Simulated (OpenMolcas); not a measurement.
# Os³⁺ among point charges: CASSCF and CASPT2 levels and susceptibility, part 2 of 2

Aim: the splitting of the states of Os³⁺ in the field of 6 point charges, its lowest levels with spin-orbit coupling and its magnetic susceptibility.

OpenMolcas 26.06; ANO-RCC-VDZP, DKH2, active space 5 electrons in 5 orbitals (5d), orbitals: per spin and parity. Surroundings: 6 point charges of -0.85 e arranged as an octahedron (Oh), 2.11 Å from the ion.

## 7. CASPT2: IPEA 0.25, imaginary shift 0.1 (closed shells correlated: 5s 5p)

a.inp

```
>>> COPY JOB001 $Project.JobIph
&CASPT2
Multistate=1 1
Frozen=14 16
IPEA=0.25
Imaginary=0.1
MaxIter=60
WThr=0.0 0.3 0.05
PrWF=0.5
NoMix
>>> COPY JOB002 $Project.JobIph
&CASPT2
Multistate=24 1 2 3 4 5 6 7 8 9 10 11 12 13 14 15 16 17 18 19 20 21 22
23 24
NoMult
Frozen=14 16
IPEA=0.25
Imaginary=0.1
MaxIter=60
WThr=0.0 0.3 0.05
PrWF=0.5
NoMix
>>> COPY JOB003 $Project.JobIph
&CASPT2
Multistate=75 1 2 3 4 5 6 7 8 9 10 11 12 13 14 15 16 17 18 19 20 21 22
23 24 25 26 27 28 29 30 31 32 33 34 35 36 37 38 39 40 41 42 43 44 45 46
47 48 49 50 51 52 53 54 55 56 57 58 59 60 61 62 63 64 65 66 67 68 69 70
71 72 73 74 75
NoMult
Frozen=14 16
IPEA=0.25
Imaginary=0.1
MaxIter=60
WThr=0.0 0.3 0.05
PrWF=0.5
NoMix
```

Log:

```text
Orbital specifications:
      -----------------------

      Symmetry species                           1   2
                                                ag  au
      Frozen orbitals                           14  16
      Inactive orbitals                          1   3
      Active orbitals                            5   0
      Secondary orbitals                        16  13
      Deleted orbitals                           0   0
      Number of basis functions                 36  32
Type of calculation                        SS-CASPT2
      Fock operator                              state-specific
      IPEA shift                                 0.25
      Real shift                                 0.00
      Imaginary shift                            0.10
      The input orbitals will be transformed to quasi-canonical
Reference energy:      -17239.6571931197
      E2 (Non-variational):      -0.2041851507
      Shift correction:          -0.0000767013
      E2 (Variational):          -0.2042618520
      Total energy:          -17239.8614549717
      Residual norm:              0.0000001113
      Reference weight:           0.96455
      Contributions to the CASPT2 correlation energy
      Active & Virtual Only:         -0.0364665951
      One Inactive Excited:          -0.1035766309
      Two Inactive Excited:          -0.0641419247
::    CASPT2 Root  1     Total energy: -17239.86145497
Orbital specifications:
      -----------------------

      Symmetry species                           1   2
                                                ag  au
      Frozen orbitals                           14  16
      Inactive orbitals                          1   3
      Active orbitals                            5   0
      Secondary orbitals                        16  13
      Deleted orbitals                           0   0
      Number of basis functions                 36  32
Type of calculation                        SS-CASPT2
      Fock operator                              state-specific
      IPEA shift                                 0.25
      Real shift                                 0.00
      Imaginary shift                            0.10
      The input orbitals will be transformed to quasi-canonical
Reference energy:      -17239.5572419283
      E2 (Non-variational):      -0.2128854952
      Shift correction:          -0.0001407837
      E2 (Variational):          -0.2130262789
      Total energy:          -17239.7702682072
      Residual norm:              0.0000002838
      Reference weight:           0.96038
      Contributions to the CASPT2 correlation energy
      Active & Virtual Only:         -0.0428882943
      One Inactive Excited:          -0.1033797038
      Two Inactive Excited:          -0.0666174970
Reference energy:      -17239.5572419283
      E2 (Non-variational):      -0.2123232497
      Shift correction:          -0.0001374319
      E2 (Variational):          -0.2124606816
      Total energy:          -17239.7697026099
      Residual norm:              0.0000003027
      Reference weight:           0.96072
      Contributions to the CASPT2 correlation energy
      Active & Virtual Only:         -0.0426158898
      One Inactive Excited:          -0.1032057805
      Two Inactive Excited:          -0.0665015794
::    CASPT2 Root  1     Total energy: -17239.77026821
::    CASPT2 Root  2     Total energy: -17239.76970261
::    CASPT2 Root  3     Total energy: -17239.77036280
::    CASPT2 Root  4     Total energy: -17239.75984721
::    CASPT2 Root  5     Total energy: -17239.75992505
::    CASPT2 Root  6     Total energy: -17239.75992374
::    CASPT2 Root  7     Total energy: -17239.75605685
::    CASPT2 Root  8     Total energy: -17239.75599442
::    CASPT2 Root  9     Total energy: -17239.75501409
::    CASPT2 Root 10     Total energy: -17239.74227656
::    CASPT2 Root 11     Total energy: -17239.74179355
::    CASPT2 Root 12     Total energy: -17239.74230752
::    CASPT2 Root 13     Total energy: -17239.73705371
::    CASPT2 Root 14     Total energy: -17239.73700815
::    CASPT2 Root 15     Total energy: -17239.72648862
::    CASPT2 Root 16     Total energy: -17239.72635746
::    CASPT2 Root 17     Total energy: -17239.72646076
::    CASPT2 Root 18     Total energy: -17239.68876018
::    CASPT2 Root 19     Total energy: -17239.68918058
::    CASPT2 Root 20     Total energy: -17239.68888158
::    CASPT2 Root 21     Total energy: -17239.68700134
::    CASPT2 Root 22     Total energy: -17239.67868283
::    CASPT2 Root 23     Total energy: -17239.67860130
::    CASPT2 Root 24     Total energy: -17239.67875480
Orbital specifications:
      -----------------------

      Symmetry species                           1   2
                                                ag  au
      Frozen orbitals                           14  16
      Inactive orbitals                          1   3
      Active orbitals                            5   0
      Secondary orbitals                        16  13
      Deleted orbitals                           0   0
      Number of basis functions                 36  32
Type of calculation                        SS-CASPT2
      Fock operator                              state-specific
      IPEA shift                                 0.25
      Real shift                                 0.00
      Imaginary shift                            0.10
      The input orbitals will be transformed to quasi-canonical
Reference energy:      -17239.5164494124
      E2 (Non-variational):      -0.2130839631
      Shift correction:          -0.0000955016
      E2 (Variational):          -0.2131794647
      Total energy:          -17239.7296288771
      Residual norm:              0.0000004436
      Reference weight:           0.96184
      Contributions to the CASPT2 correlation energy
      Active & Virtual Only:         -0.0427546179
      One Inactive Excited:          -0.1047628572
      Two Inactive Excited:          -0.0655664880
Reference energy:      -17239.5164494123
      E2 (Non-variational):      -0.2128817467
      Shift correction:          -0.0000939605
      E2 (Variational):          -0.2129757072
      Total energy:          -17239.7294251195
      Residual norm:              0.0000004417
      Reference weight:           0.96199
      Contributions to the CASPT2 correlation energy
      Active & Virtual Only:         -0.0426260907
      One Inactive Excited:          -0.1047316703
      Two Inactive Excited:          -0.0655239856
::    CASPT2 Root  1     Total energy: -17239.72962888
::    CASPT2 Root  2     Total energy: -17239.72942512
::    CASPT2 Root  3     Total energy: -17239.72942533
::    CASPT2 Root  4     Total energy: -17239.71997285
::    CASPT2 Root  5     Total energy: -17239.71710789
::    CASPT2 Root  6     Total energy: -17239.71722909
::    CASPT2 Root  7     Total energy: -17239.71729657
::    CASPT2 Root  8     Total energy: -17239.71515940
::    CASPT2 Root  9     Total energy: -17239.71499501
::    CASPT2 Root 10     Total energy: -17239.71498560
::    CASPT2 Root 11     Total energy: -17239.71092513
::    CASPT2 Root 12     Total energy: -17239.71094199
::    CASPT2 Root 13     Total energy: -17239.70579548
::    CASPT2 Root 14     Total energy: -17239.70226461
::    CASPT2 Root 15     Total energy: -17239.70260337
::    CASPT2 Root 16     Total energy: -17239.70226037
::    CASPT2 Root 17     Total energy: -17239.70145834
::    CASPT2 Root 18     Total energy: -17239.70157413
::    CASPT2 Root 19     Total energy: -17239.69485596
::    CASPT2 Root 20     Total energy: -17239.69483978
::    CASPT2 Root 21     Total energy: -17239.69482511
::    CASPT2 Root 22     Total energy: -17239.68608564
::    CASPT2 Root 23     Total energy: -17239.68619685
::    CASPT2 Root 24     Total energy: -17239.68617335
::    CASPT2 Root 25     Total energy: -17239.67922668
::    CASPT2 Root 26     Total energy: -17239.67770599
::    CASPT2 Root 27     Total energy: -17239.67776260
::    CASPT2 Root 28     Total energy: -17239.67783504
::    CASPT2 Root 29     Total energy: -17239.67827898
::    CASPT2 Root 30     Total energy: -17239.67816365
```

This run took 8.3 s in all on 1 thread of AMD EPYC 9R45 (Zen 5), shared host.

SS-CASPT2: lowest energy less the reference's lowest, -0.2043 hartree; reference weights 0.950 to 0.965.

Spin-free states, with their symmetry labels:

```tsv
state	degeneracy	E (cm-1)	free-ion L (%)
6A1	1	0	S (100)
4T1	3	20048	G (71)
4T2	3	22289	G (95)
4E	2	23139	G (100)
4A1	1	23361	G (100)
4T2	3	26190	D (91)
4E	2	27308	D (100)
2T2	3	28962	I (55)
4T1	3	29633	P (72)
2A2	1	31052	I (75)
2T1	3	31658	I (80)
2T2	3	32133	I (79)
2E	2	33036	I (89)
2A1	1	34163	I (100)
2T2	3	34914	D (42)
2E	2	35102	D (69)
2T1	3	36568	F (59)
4T1	3	37862	F (97)
4A2	1	38288	F (100)
2T2	3	38475	G (40)
2A2	1	39994	F (77)
4T2	3	40115	F (89)
2E	2	40215	G (67)
2T1	3	40315	H (74)
```

With spin-orbit coupling:

| E (cm-1) | Degeneracy | Label | 2S+1 | g |
| --- | --- | --- | --- | --- |
| 0 | 2 | Γ7 | 6 | 3.22 3.22 3.22 |
| 78 | 4 | Γ8 | 6 |  |
| 14750 | 2 | Γ7 | 4 | 2.06 2.06 2.06 |
| 17390 | 4 | Γ8 | 4 |  |
| 20110 | 4 | Γ8 | 4 |  |
| 20900 | 2 | Γ7 | 4 | 2.57 2.57 2.57 |
| 21030 | 2 | Γ6 | 4 | 0.07 0.07 0.07 |
| 21340 | 4 | Γ8 | 4 |  |
| 22510 | 4 | Γ8 | 4 |  |
| 22950 | 2 | Γ7 | 4 | 3.21 3.21 3.21 |
| 23110 | 2 | Γ6 | 4 | 2.89 2.89 2.89 |
| 23420 | 4 | Γ8 | 4 |  |
| 23690 | 2 | Γ6 | 4 | 0.22 0.22 0.22 |
| 24370 | 4 | Γ8 | 4 |  |
| 24490 | 4 | Γ8 | 4 |  |
| 24940 | 4 | Γ8 | 4 |  |
| 25730 | 2 | Γ7 | 4 | 1.97 1.97 1.97 |
| 27110 | 2 | Γ6 | 4 | 2.79 2.79 2.79 |
| 28090 | 2 | Γ6 | 4 | 1.24 1.24 1.24 |
| 28140 | 4 | Γ8 | 4 |  |
| 29380 | 2 | Γ7 | 4 | 3.20 3.20 3.20 |
| 30230 | 2 | Γ7 | 2 | 2.27 2.27 2.27 |
| 31020 | 4 | Γ8 | 4 |  |
| 31530 | 4 | Γ8 | 2 |  |

Powder χT (cm³ K/mol): 1.09 at 2 K, 1.26 at 5 K, 1.54 at 10 K, 2.09 at 20 K, 3.31 at 50 K, 3.88 at 100 K, 4.01 at 150 K, 4.06 at 200 K, 4.08 at 250 K, 4.09 at 300 K.

A ligand-field fit to the states below 45000 cm-1 gives 10Dq = 4705 cm-1, B = 701 cm-1 and C = 3194 cm-1 (C/B = 4.56), with a deviation of 444 cm-1.

## 8. The methods side by side

A. CASSCF
B. SS-CASPT2, IPEA 0.25, imaginary shift 0.1 (closed shells correlated: 5s 5p)

```tsv
method	ground state	first gap with spin-orbit (cm-1)	χT at 300 K
A	6A1	58.6	4.15
B	6A1	77.6	4.09
```

## 9. Results

The summary covers parts 1 to 2.

| quantity | value |
| --- | --- |
| method | SS-CASPT2, IPEA 0.25, imaginary shift 0.1 (closed shells correlated: 5s 5p) |
| spin-free ground state | 6A1, 1-fold in its orbital part |
| lowest level | 2-fold Γ7, g = 3.22, 3.22, 3.22 |
| next level | 77.6 cm⁻¹ |
| χT at 300 K | 4.09 cm³ K/mol |
| effective moment at 300 K | 5.72 μB |

Cost by method:

```tsv
method	time of its own steps	time with the reference
A. CASSCF	18 s	18 s
B. SS-CASPT2, IPEA 0.25, imaginary shift 0.1, +5s 5p	8.3 s	27 s
```

Times are of one thread on a shared host.

**Reading.** An active space of the d shell alone favours high spin; real ions in strong fields can be low spin. A ligand-field fit to the states below 45000 cm-1 gives 10Dq = 4705 cm-1, B = 701 cm-1 and C = 3194 cm-1 (C/B = 4.56), with a deviation of 444 cm-1. CASPT2 does not keep the components of a term degenerate, and the means are used. The field of point charges can differ much from that of real complexes. With metal d orbitals alone active, the gaps between spin states are rough; where two lie within a few thousand cm-1, their order is open. This is an electrostatic model: the charges have no orbitals.
